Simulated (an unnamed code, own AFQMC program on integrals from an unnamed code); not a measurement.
# WO (triplet): AFQMC on the coupled-cluster ladder, def2-TZVP

How near does AFQMC come to the top of the ladder for WO (triplet)?

Program: unnamed code, Gaussian basis, and an in-house AFQMC program on its integrals; all values are calculated. Level of theory: def2-TZVP, frozen cores. These are calculated values, not measurements.

The runs, in order: PBE (unrestricted); r2SCAN (unrestricted); PBE0 (unrestricted); CCSD(T) on ROHF; B3LYP (unrestricted); wB97M-V (unrestricted); B2PLYP (unrestricted); CCSDT(Q) on ROHF; CCSD(T) on UHF; CCSDT(Q) on UHF; Phaseless AFQMC, CISD trial on UHF.

3 further runs of the same task are left out: 3 that didn't finish.

### 1 The system

The geometry is a PBE0/def2-TZVP stationary point (not a proven minimum) of the parent state, kept for this charge and spin. No spin-orbit coupling is included. Elements past krypton take def2 core potentials.

2 atoms, charge 0, spin multiplicity 3.

Atoms are counted from 1 here; the program's logs count them from 0.

Bond lengths: W1–O2 1.703 Å.

As a file:

```xyz
2
OW
W     0.00000    0.00000    0.00000
O     0.00000    0.00000    1.70320
```

### 2 PBE (unrestricted)

File in.yaml:

```yaml
crystal:
  periodic: [false, false, false]
  atoms:
    - {symbol: W, position_ang: [0.000000, 0.000000, 0.000000]}
    - {symbol: O, position_ang: [0.000000, 0.000000, 1.703200]}
basis:
  gaussian: {orbitals: def2-TZVP}
magnetization: {spin_polarized: true, initial_magnetization: 2}
hamiltonian: {xc: {name: PBE}}
output: {orbitals: {seedname: orbitals}}
```

Started as:

```sh
$ dft run in.yaml --threads 1 --pin off --events-out ev --progress --plain --max-ram 8192MiB --backend cpu
```

Output:

```text
Functional definition: PBE
  name "PBE"
  cite "Perdew, Burke & Ernzerhof, Phys. Rev. Lett. 77, 3865 (1996) doi:10.1103/PhysRevLett.77.3865"
  parent pbe
  parameter kappa = 0.804
  parameter beta = 0.06672455060314922
  exchange = pbe_x(kappa = kappa, mu = beta*pi^2/3)
  correlation = pbe_c(beta = beta)
475 factors; their error is unknown
mean field evaluation 1: about -3861.5365 eV, gradient 5.0e1 eV
mean field evaluation 2: about -3660.2952 eV, gradient 1.7e2 eV
mean field evaluation 4: about -3870.0317 eV, gradient 1.3e1 eV
mean field evaluation 8: about -3870.8511 eV, gradient 9.2e-1 eV
mean field evaluation 16: about -3870.8505 eV, gradient 9.3e-5 eV
mean field evaluation 32: about -3868.7897 eV, gradient 1.0e1 eV
mean field evaluation 64: about -3870.7007 eV, gradient 4.2e0 eV
mean field evaluation 96: about -3870.7569 eV, gradient 1.2e0 eV
mean field -3870.85051751 eV, -142.2511327620 hartree, gradient 1.0e-5 eV, S^2 2.057302; 10 other end points of the search recorded, 0 dependent functions left out
reference -3870.85055179 eV, -142.2511340214 hartree; 12, 10 occupied and 59, 61 virtual orbitals, 475 factors
Total energy: -3870.85055179 eV, -142.2511340214 hartree
```

It took 11 s on 1 thread of AMD EPYC 7R13 (Zen 3), shared host; peak memory 1.7 GiB.

From the report: ⟨S²⟩ of the determinant 2.057 (pure triplet: 2.00).

### 3 r2SCAN (unrestricted)

Changes to in.yaml since step 2:

```diff
@@ -8,3 +8,2 @@
 magnetization: {spin_polarized: true, initial_magnetization: 2}
-hamiltonian: {xc: {name: PBE}}
-output: {orbitals: {seedname: orbitals}}
+hamiltonian: {xc: {name: r2SCAN}}
```

Launched as before.

Output, shortened:

```text
Functional definition: r2SCAN
  name "r2SCAN"
  cite "Furness, Kaplan, Ning, Perdew & Sun, J. Phys. Chem. Lett. 11, 8208 (2020) doi:10.1021/acs.jpclett.0c02405"
  cite "Furness, Kaplan, Ning, Perdew & Sun, J. Phys. Chem. Lett. 11, 9248 (2020) doi:10.1021/acs.jpclett.0c03077"
  parent r2scan
[...]
475 factors; their error is unknown
[...]
mean field -3871.52948673 eV, -142.2760844203 hartree, gradient 6.1e-6 eV, S^2 2.174223; 10 other end points of the search recorded, 0 dependent functions left out
reference -3871.52950660 eV, -142.2760851504 hartree; 12, 10 occupied and 59, 61 virtual orbitals, 475 factors
Total energy: -3871.52950660 eV, -142.2760851504 hartree
```

Wall time 25 s (1 thread of AMD EPYC 7R13 (Zen 3), shared host); peak memory 1.7 GiB.

From the report: ⟨S²⟩ of the determinant 2.174 (pure triplet: 2.00).

### 4 PBE0 (unrestricted)

Changes to in.yaml since step 3:

```diff
@@ -8,2 +8,3 @@
 magnetization: {spin_polarized: true, initial_magnetization: 2}
-hamiltonian: {xc: {name: r2SCAN}}
+hamiltonian: {xc: {name: PBE0}}
+output: {orbitals: {seedname: orbitals}}
```

The command is unchanged.

Output:

```text
Functional definition: PBE0
  name "PBE0"
  cite "Adamo & Barone, J. Chem. Phys. 110, 6158 (1999) doi:10.1063/1.478522"
  cite "Perdew, Burke & Ernzerhof, Phys. Rev. Lett. 77, 3865 (1996) doi:10.1103/PhysRevLett.77.3865"
  parent pbe
  parameter a = 0.25
  parameter kappa = 0.804
  parameter beta = 0.06672455060314922
  exchange = (1 - a)*pbe_x(kappa = kappa, mu = beta*pi^2/3) + a*exact_x
  correlation = pbe_c(beta = beta)
551 factors; their error is unknown
mean field evaluation 1: about -3861.4744 eV, gradient 4.5e1 eV
mean field evaluation 2: about -3717.4609 eV, gradient 1.7e2 eV
mean field evaluation 4: about -3868.9299 eV, gradient 4.0e0 eV
mean field evaluation 8: about -3869.0335 eV, gradient 9.2e-2 eV
mean field evaluation 16: about -3869.0475 eV, gradient 1.0e-4 eV
mean field evaluation 32: about -3868.1384 eV, gradient 5.8e0 eV
mean field -3869.04753834 eV, -142.1848744996 hartree, gradient 1.7e-5 eV, S^2 2.097405; 3 other end points of the search recorded, 0 dependent functions left out
reference -3869.04756463 eV, -142.1848754656 hartree; 12, 10 occupied and 59, 61 virtual orbitals, 551 factors
Total energy: -3869.04756463 eV, -142.1848754656 hartree
```

Run time: 2.7 s. Hardware: 1 thread of AMD EPYC 7R13 (Zen 3), shared host; peak memory 1.7 GiB.

From the report: ⟨S²⟩ of the determinant 2.097 (pure triplet: 2.00).

### 5 CCSD(T) on ROHF

File in.yaml:

```yaml
crystal:
  periodic: [false, false, false]
  atoms:
    - {symbol: W, position_ang: [0.000000, 0.000000, 0.000000]}
    - {symbol: O, position_ang: [0.000000, 0.000000, 1.703200]}
basis:
  gaussian: {orbitals: def2-TZVP}
magnetization: {spin_polarized: false, initial_magnetization: 2}
correlation: {method: ccsd_t, electrons: outside_noble_gas, hamiltonian_folder: ham}
```

Started as:

```sh
$ dft run in.yaml --threads 1 --pin off --events-out ev --progress --plain --max-ram 24576MiB --backend cuda --devices 0, --max-vram 18GiB
```

Output, shortened:

```text
Functional definition: HF
  name "HF"
  cite "Fock, Z. Phys. 61, 126 (1930) doi:10.1007/BF01340294"
  parent pbe
[...]
576 factors; integrals over basis functions are off by at most 1.3e-3 eV
[...]
mean field -3842.85927671 eV, -141.2224736356 hartree, gradient 2.8e-6 eV, S^2 2.000000; 25 other end points of the search recorded, 0 dependent functions left out
[...]
determinant -3842.85927671 eV, -141.2224736356 hartree, with singles and doubles -3853.76288311 eV, -141.6231737801 hartree
determinant -3841.86907955 eV, -141.1860845610 hartree, with singles and doubles -3852.29019960 eV, -141.5690536594 hartree
determinant -3841.70648821 eV, -141.1801094394 hartree, with singles and doubles -3852.28418548 eV, -141.5688326443 hartree
determinant -3841.61806797 eV, -141.1768600555 hartree, with singles and doubles -3852.27434920 eV, -141.5684711678 hartree
[...]
determinant -3839.50044263 eV, -141.0990387597 hartree, with singles and doubles -3849.82297720 eV, -141.4783849083 hartree
determinant -3839.31372820 eV, -141.0921771309 hartree, with singles and doubles -3850.09274273 eV, -141.4882986088 hartree
determinant -3838.49558996 eV, -141.0621111052 hartree, with singles and doubles -3847.64206841 eV, -141.3982379885 hartree
unrestricted determinant -3843.45549856 eV, -141.2443843844 hartree, S^2 2.6353
5 core orbitals not correlated: weight in the atoms' cores, before any rotation towards them, 0.978 or more for the frozen orbitals, at most 0.017 for the correlated occupied ones
reference -3842.85927671 eV, -141.2224736356 hartree; 7, 5 occupied and 59, 61 virtual orbitals, 576 factors
second order -11.21825208 eV of doubles, -0.06160328 eV of singles
cycle   1  -10.83593056 eV  change   -7.7e-1 eV  update   2.3e-2
[...]
cycle  13  -10.85992124 eV  change   -7.8e-7 eV  update   1.1e-5
perturbative correction -0.79041558 eV, -0.0290472368 hartree
Total energy: -3854.50961353 eV, -141.6506156169 hartree
```

Run time: 39 s. Hardware: 1 × NVIDIA H100 80GB HBM3 with 1 thread of AMD EPYC 7R13 (Zen 3), shared host; peak host memory 1.7 GiB.

From the report: correlation -11.6503 eV; T1 0.051; largest double amplitude 0.12.

This run also writes the integrals to the folder ham.

### 6 B3LYP (unrestricted)

File in.yaml:

```yaml
crystal:
  periodic: [false, false, false]
  atoms:
    - {symbol: W, position_ang: [0.000000, 0.000000, 0.000000]}
    - {symbol: O, position_ang: [0.000000, 0.000000, 1.703200]}
basis:
  gaussian: {orbitals: def2-TZVP}
magnetization: {spin_polarized: true, initial_magnetization: 2}
hamiltonian: {xc: {name: B3LYP}}
```

Started as:

```sh
$ dft run in.yaml --threads 1 --pin off --events-out ev --progress --plain --max-ram 8192MiB --backend cpu
```

Output, shortened:

```text
Functional definition: B3LYP
  name "B3LYP"
  cite "Stephens, Devlin, Chabalowski & Frisch, J. Phys. Chem. 98, 11623 (1994) doi:10.1021/j100096a001"
  cite "Becke, Phys. Rev. A 38, 3098 (1988) doi:10.1103/PhysRevA.38.3098"
  cite "Lee, Yang & Parr, Phys. Rev. B 37, 785 (1988) doi:10.1103/PhysRevB.37.785"
  cite "Vosko, Wilk & Nusair, Can. J. Phys. 58, 1200 (1980) doi:10.1139/p80-159"
[...]
544 factors; their error is unknown
[...]
mean field -3872.37421903 eV, -142.3071277599 hartree, gradient 1.1e-5 eV, S^2 2.056370; 4 other end points of the search recorded, 0 dependent functions left out
reference -3872.37439526 eV, -142.3071342363 hartree; 12, 10 occupied and 59, 61 virtual orbitals, 544 factors
Total energy: -3872.37439526 eV, -142.3071342363 hartree
```

Wall time 2.7 s (1 thread of AMD EPYC 7R13 (Zen 3), shared host); peak memory 1.7 GiB.

From the report: ⟨S²⟩ of the determinant 2.056 (pure triplet: 2.00).

### 7 wB97M-V (unrestricted)

Changes to in.yaml since step 6:

```diff
@@ -8,2 +8,3 @@
 magnetization: {spin_polarized: true, initial_magnetization: 2}
-hamiltonian: {xc: {name: B3LYP}}
+hamiltonian: {xc: {name: wB97M-V}}
+output: {orbitals: {seedname: orbitals}}
```

The command is unchanged.

Output, shortened:

```text
Functional definition: wB97M-V
  name "wB97M-V"
  cite "Mardirossian & Head-Gordon, J. Chem. Phys. 144, 214110 (2016) doi:10.1063/1.4952647"
  cite "Becke, J. Chem. Phys. 107, 8554 (1997) doi:10.1063/1.475007"
  cite "Vydrov & Van Voorhis, J. Chem. Phys. 133, 244103 (2010) doi:10.1063/1.3521275"
  # Of w^i u^j: cxij and so on, Table III.
[...]
  gx(w, u) = 1 - cx + cx01*u + cx10*w
  gss(w, u) = css00 + css04*u^4 + css10*w + css20*w^2 + css43*w^4*u^3
  gos(w, u) = cos00 + cos10*w + (cos20 + cos21*u)*w^2 + (cos60 + cos61*u)*w^6
[...]
      + integral(e_c_pw_mod_opposite_spin*gos(b97_w_opposite, b97_u_opposite)) + vv10(b, c)
519 factors; their error is unknown
102 factors; integrals over basis functions are off by at most 2.6e-5 eV
[...]
mean field -3868.60386281 eV, -142.1685697243 hartree, gradient 1.6e-5 eV, S^2 2.074583; 2 other end points of the search recorded, 0 dependent functions left out
reference -3868.60390255 eV, -142.1685711846 hartree; 12, 10 occupied and 59, 61 virtual orbitals, 519 factors
Total energy: -3868.60390255 eV, -142.1685711846 hartree
```

Wall time 21 s (1 thread of AMD EPYC 7R13 (Zen 3), shared host); peak memory 1.7 GiB.

From the report: ⟨S²⟩ of the determinant 2.075 (pure triplet: 2.00).

### 8 B2PLYP (unrestricted)

Changes to in.yaml since step 7:

```diff
@@ -8,3 +8,3 @@
 magnetization: {spin_polarized: true, initial_magnetization: 2}
-hamiltonian: {xc: {name: wB97M-V}}
-output: {orbitals: {seedname: orbitals}}
+hamiltonian: {xc: {name: B2PLYP}}
+correlation: {electrons: outside_noble_gas}
```

Launched as before.

Output, shortened:

```text
Functional definition: B2PLYP
  name "B2PLYP"
  cite "Grimme, J. Chem. Phys. 124, 034108 (2006) doi:10.1063/1.2148954"
  cite "Becke, Phys. Rev. A 38, 3098 (1988) doi:10.1103/PhysRevA.38.3098"
  cite "Lee, Yang & Parr, Phys. Rev. B 37, 785 (1988) doi:10.1103/PhysRevB.37.785"
[...]
576 factors; integrals over basis functions are off by at most 1.3e-3 eV
[...]
mean field -3861.36177783 eV, -141.9024280102 hartree, gradient 3.0e-6 eV, S^2 2.149716; 6 other end points of the search recorded, 0 dependent functions left out
5 core orbitals not correlated: weight in the atoms' cores, before any rotation towards them, 0.983 or more for the frozen orbitals, at most 0.013 for the correlated occupied ones
reference -3861.36188872 eV, -141.9024320854 hartree; 7, 5 occupied and 59, 61 virtual orbitals, 576 factors
second order -14.46414199 eV of doubles, -0.00000000 eV of singles
Total energy: -3865.26720706 eV, -142.0459498872 hartree
```

Wall time 9.5 s (1 thread of AMD EPYC 7R13 (Zen 3), shared host); peak memory 1.7 GiB.

From the report: ⟨S²⟩ of the determinant 2.150 (pure triplet: 2.00).

[end of part 1 of 2]
